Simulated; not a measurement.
# Cu3Sn (I4/mmm): further runs

The runs below take Cu3Sn through single point, with PBEsol.

All numbers are computed with an electronic-structure code; they aren't measurements. Logs are shortened: lines on timing, memory, paths and dates and some standing lists are left out, and cuts for length are marked.

## (1) The cell of the first run

The structure is tetragonal, space group I4/mmm (No. 139). Conventional cell: a = 4.450 Å, b = 4.450 Å, c = 5.919 Å, α = 90.00°, β = 90.00°, γ = 90.00°. Sn (site symmetry 4/mmm) is surrounded by 10 Cu at 2.67 to 2.96 Å. Cu (site symmetry -4m2) is surrounded by 4 Sn at 2.67 Å and 6 Cu at 2.67 to 2.96 Å. Cu (site symmetry 4/mmm) is surrounded by 8 Cu at 2.67 Å and 2 Sn at 2.96 Å.

The cell comes from a database or a generator and needn't be the stable form of this composition.

## (2) Single point, PBEsol, 14.65 Å³/atom (strain_z_fixed_volume = -0.04)

The input, input.yaml:

```yaml
crystal:
  lattice:
    - [0.0, 3.1465992143, 2.959704]
    - [3.1465992143, 0.0, 2.959704]
    - [3.1465992143, 3.1465992143, 0.0]
  atoms:
    - { symbol: Sn, position: [0.0, 0.0, 0.0] }
    - { symbol: Cu, position: [0.25, 0.25, 0.25] }
    - { symbol: Cu, position: [0.75, 0.75, 0.75] }
    - { symbol: Cu, position: [0.5, 0.5, 0.5] }
kpoints:
  mp_grid: { grid: [8, 8, 8] }
scf:
  occupations: { method: fermi_dirac, width: 0.05 }
hamiltonian:
  xc: pbesol
  pseudopotentials: { kind: all_electron, lapw: { basis_error: 0.002 } }
output:
  forces: true
  stress: true
  eigenvalues: true
```

Potentials or basis: all-electron LAPW, scalar-relativistic.

Launch:

```sh
dft run input.yaml --threads 2 --pin off --max-ram 8192MiB --backend cpu --events-out ev --progress --plain --runs-dir out
```

What it wrote:

```text
Warning: RAYON_NUM_THREADS=2 ignored (pool sized by the plan → 2); use --threads N
LAPW: plane waves up to 8.192 Å⁻¹, error target 2.0e-3 eV per atom; small_component_spin mean_spin; Cu in spheres of 1.313 Å, 19 of its electrons in bands, Dirac shells []; Sn in spheres of 1.359 Å, 22 of its electrons in bands, Dirac shells [] (how accurate: hamiltonian.pseudopotentials.lapw.basis_error, Limitations)
Engine: dft, aarch64-unknown-linux-gnu
Pseudopotentials: kind: all_electron
Pseudopotential: Sn, LAPW, valence charge 22, lapw/all_electron/scalar/gaussian/Sn, Koelling and Harmon's equation, gaussian nucleus
Pseudopotential: Cu, LAPW, valence charge 19, lapw/all_electron/scalar/gaussian/Cu, Koelling and Harmon's equation, gaussian nucleus
Functional definition: PBEsol
  exchange = pbesol_x
  correlation = pbesol_c
Crystal: 4 atoms, lattice volume = 58.609 Å³
Basis set: ecut = 255.70281298213897 eV, 535 PW (Γ), exchange–correlation at level 2
Bands: 48, of which v1, the nominal top of the filled ones, is band 40 counted from 1 (39 counted from 0)
Symmetry: 16 space group operations
Space group: I4/mmm (ITA 139), of the structure as read, at distance tolerance 3.9e-5 Å
k-points: 59 of 512
Non-local potential: Sn, projectors of the file, none
Non-local potential: Cu, projectors of the file, none
Initial density: superposition of atomic densities (chi_scale 0.1, normalization cell, long waves kept (reshape's long-wave potential 0.00 eV rms))
Initial wavefunctions: plane waves of lowest kinetic energy (no species holds an atomic orbital)
Functional: x = pbesol(κ = 0.804, μ = 0.12345679012345678), c = pbesol(β = 0.046)
iter 1 solved again at ethr=1.39e-3 eV; its pass at ethr=1.00e-1 eV (dr2=1.10e0 eV) is discarded
SCF iter   1: F=—  HF=-303011.440209 eV  |F-HF|=—  |Δ(HF+E_count)|=         —  Δρ=4.42e-2  dr2=1.10e0  ethr=1.39e-3  ⟨swp⟩=2.0  Hψ=18467  notcnv=0
preconditioner: auto → Kerker (q_TF=auto, 2.867 Å⁻¹)  [metal: Δε(μ)=0.046 eV  Ē_g=12.622 eV  σ=0.050 eV  W_gap=0.22  n_scr=18 (ndim 8)  ℏωp=33.3 eV  f_vac=0.000  D(μ)=1.54/eV (n_scr^D=14)]
SCF iter   2: F=—  HF=-303015.830157 eV  |F-HF|=—  |Δ(HF+E_count)|=    4.39e0  Δρ=2.85e-2  dr2=7.03e-1  ethr=1.39e-3  ⟨swp⟩=3.0  Hψ=9921  notcnv=0
SCF iter   3: F=—  HF=-303009.210433 eV  |F-HF|=—  |Δ(HF+E_count)|=    6.62e0  Δρ=9.68e-3  dr2=9.61e-2  ethr=8.90e-4  ⟨swp⟩=3.0  Hψ=8766  notcnv=0
SCF iter   4: F=—  HF=-303008.542083 eV  |F-HF|=—  |Δ(HF+E_count)|=   6.68e-1  Δρ=9.60e-3  dr2=5.23e-2  ethr=1.22e-4  ⟨swp⟩=3.0  Hψ=9467  notcnv=0
SCF iter   5: F=—  HF=-303008.494754 eV  |F-HF|=—  |Δ(HF+E_count)|=   4.73e-2  Δρ=6.78e-3  dr2=3.11e-2  ethr=6.62e-5  ⟨swp⟩=2.0  Hψ=8093  notcnv=0
SCF iter   6: F=—  HF=-303008.459440 eV  |F-HF|=—  |Δ(HF+E_count)|=   3.53e-2  Δρ=3.24e-3  dr2=6.32e-3  ethr=3.94e-5  ⟨swp⟩=2.0  Hψ=8085  notcnv=0
iter 7 solved again at ethr=5.99e-7 eV; its pass at ethr=8.00e-6 eV (dr2=4.73e-4 eV) is discarded
SCF iter   7: F=—  HF=-303008.458364 eV  |F-HF|=—  |Δ(HF+E_count)|=   1.08e-3  Δρ=8.88e-4  dr2=4.73e-4  ethr=5.99e-7  ⟨swp⟩=2.0  Hψ=13847  notcnv=0
SCF iter   8: F=—  HF=-303008.458272 eV  |F-HF|=—  |Δ(HF+E_count)|=   9.24e-5  Δρ=4.92e-4  dr2=1.49e-4  ethr=5.99e-7  ⟨swp⟩=2.0  Hψ=8082  notcnv=0
SCF iter   9: F=—  HF=-303008.457859 eV  |F-HF|=—  |Δ(HF+E_count)|=   4.13e-4  Δρ=1.28e-4  dr2=1.07e-5  ethr=1.89e-7  ⟨swp⟩=2.0  Hψ=8084  notcnv=0
SCF iter  10: F=—  HF=-303008.457832 eV  |F-HF|=—  |Δ(HF+E_count)|=   2.66e-5  Δρ=2.71e-5  dr2=7.64e-7  ethr=1.35e-8  ⟨swp⟩=2.1  Hψ=8090  notcnv=0
SCF iter  11: F=-303008.457832 eV  HF=-303008.457832 eV  |F-HF|=7.76e-8  |Δ(HF+E_count)|=   2.24e-7  Δρ=7.72e-6  dr2=6.84e-8  ethr=9.67e-10  ⟨swp⟩=2.0  Hψ=8082  notcnv=0
SCF 1 converged in 11 iterations: F = -303008.457832 eV  dr2 = 6.84e-8
SCF converged after 11 iterations
Free energy (F): -303008.457832 eV
Harris-Foulkes:  -303008.457832 eV  (|F-HF|=7.76e-8)
Internal energy: -303008.450400 eV  (E = F + TS)
E sigma→0 (E₀):  -303008.454116 eV
Entropy (-TS):   -0.007432 eV (-1.858 meV/atom)
Fermi energy:    16.913604 eV
--- Per-component energies (eV) ---
  E_band       = -1729.092511
  E_kinetic    = 313982.489441
  E_xc         = -9833.738567
  E_electrostatic = -607157.201274  (all electrons and nuclei)
  E_smearing   = -0.007432  (= −TS)
  E_closure    = 0.000000  (closes the sum)
  E_atoms      = -302991.477373  (free atoms, spherical and without spin; not in F)
  Σ components = -303008.457832   (vs F -303008.457832, Δ=0.00e0)
  Basis errors (estimates in eV, not in F): energy 4.9e-4 per atom: plane waves 4.6e-4 (2.5e-4 summed), levels above the bands 3.1e-80, relativity 1.9e-8, radial functions 3.3e-5, core shells 1.1e-7; eigenvalues (radial functions only) 3.0e-6; not estimated: angular momenta, meshes, grids; target (lapw.basis_error) 2.0e-3; muffin-tin radii Cu 1.313 Å, Sn 1.359 Å
--- Forces (eV/Å), atoms counted from 1 ---
  atom   1  Sn    -0.00000000     0.00000000     0.00000000
  atom   2  Cu    -0.00000000     0.00000000     0.00000000
  atom   3  Cu    -0.00000000     0.00000000     0.00000000
  atom   4  Cu     0.00000000     0.00000000     0.00000000
  max |Σ_I F_I| component: 1.73e-18 eV/Å
--- Stress (GPa, compression-positive) ---
       -6.139107       0.000000       0.000000
        0.000000      -6.139107       0.000000
        0.000000       0.000000      -6.087910
  P = ⅓ Tr σ = -6.1220 GPa (-61.220 kbar)
--- Band table (eV; the first three rows and the last of 59) ---
  k-point 0: bands = ["-112.5223", "-95.9502", "-95.9493", "-95.5377", "-68.3598", "-68.3598", "-68.3545", "-53.4929", "-53.4929", "-53.4903", "-53.4903", "-53.4752", "-53.4668", "-53.0819", "-53.0726", "-53.0726", "-4.7394", "-4.7338", "-4.7338", "-4.6903", "-4.6884", "5.5711", "12.3155", "12.3155", "12.3474", "12.6135", "12.6487", "13.2719", "13.3554", "13.3554", "14.0858", "14.0927", "14.0927", "14.1201", "14.1917", "14.2898", "14.3930", "18.2388", "18.9837", "19.0377", "19.0377", "20.0723", "20.3288", "20.3288", "20.8605", "21.5425", "21.5425", "23.0310"]
  k-point 1: bands = ["-112.5223", "-95.9502", "-95.9494", "-95.5377", "-68.3598", "-68.3598", "-68.3545", "-53.4928", "-53.4928", "-53.4904", "-53.4903", "-53.4749", "-53.4671", "-53.0819", "-53.0726", "-53.0725", "-4.7390", "-4.7331", "-4.7324", "-4.6896", "-4.6883", "5.7550", "12.1487", "12.3002", "12.3251", "12.6946", "12.7279", "13.2671", "13.3328", "13.3375", "13.9179", "13.9563", "13.9929", "14.1770", "14.2552", "14.2868", "14.3775", "17.0412", "18.6225", "18.6687", "18.7767", "20.2075", "20.3395", "20.8671", "21.2694", "21.8546", "22.4955", "23.2183"]
  k-point 2: bands = ["-112.5223", "-95.9501", "-95.9495", "-95.5378", "-68.3598", "-68.3598", "-68.3545", "-53.4926", "-53.4926", "-53.4907", "-53.4905", "-53.4740", "-53.4680", "-53.0818", "-53.0726", "-53.0725", "-4.7385", "-4.7311", "-4.7293", "-4.6878", "-4.6877", "6.2915", "11.5218", "12.2989", "12.3339", "12.8640", "12.8777", "13.1756", "13.2457", "13.2810", "13.6266", "13.7921", "13.8054", "14.2116", "14.2382", "14.3401", "14.3485", "15.6339", "18.1785", "18.2159", "18.4488", "19.7562", "20.1412", "21.2492", "22.0664", "22.8092", "23.1561", "26.2637"]
  k-point 58: bands = ["-112.5223", "-95.9498", "-95.9497", "-95.5378", "-68.3599", "-68.3599", "-68.3545", "-53.4943", "-53.4943", "-53.4891", "-53.4891", "-53.4758", "-53.4659", "-53.0823", "-53.0723", "-53.0723", "-4.7520", "-4.7137", "-4.7137", "-4.6992", "-4.6771", "8.5074", "10.3660", "12.1565", "12.3105", "13.0844", "13.0844", "13.1282", "13.2351", "13.2351", "13.7633", "13.8317", "13.8317", "13.9905", "14.0495", "14.0588", "14.3870", "14.4168", "14.4168", "14.6369", "16.9603", "17.6990", "26.0766", "26.0766", "26.8574", "26.8574", "27.5140", "28.3075"]
```

Wall time 31 s (2 threads of Arm Neoverse V1, shared host); peak memory 0.61 GiB.

What came out:

* Free energy: -303008.4578 eV
* Pressure: -6.1 GPa
* Band gap on the k mesh: none (metal or under the smearing width)

## (3) Single point, PBEsol, 14.65 Å³/atom (strain_z_fixed_volume = -0.02)

Changes to input.yaml since step 2:

```diff
@@ -2,5 +2,5 @@
   lattice:
-    - [0.0, 3.1465992143, 2.959704]
-    - [3.1465992143, 0.0, 2.959704]
-    - [3.1465992143, 3.1465992143, 0.0]
+    - [0.0, 3.1143255487, 3.0213645]
+    - [3.1143255487, 0.0, 3.0213645]
+    - [3.1143255487, 3.1143255487, 0.0]
   atoms:
```

Potentials or basis: all-electron LAPW, scalar-relativistic.

Launch:

```sh
dft run input.yaml --threads 2 --pin off --max-ram 8192MiB --backend cpu --events-out ev --progress --plain --runs-dir out
```

Run time: 32 s. Hardware: 2 threads of Arm Neoverse V1, shared host; peak memory 0.61 GiB.

The run converged. Its results:

- Free energy: -303008.4550 eV
- Pressure: -6.1 GPa
- Band gap on the k mesh: none (metal or under the smearing width)
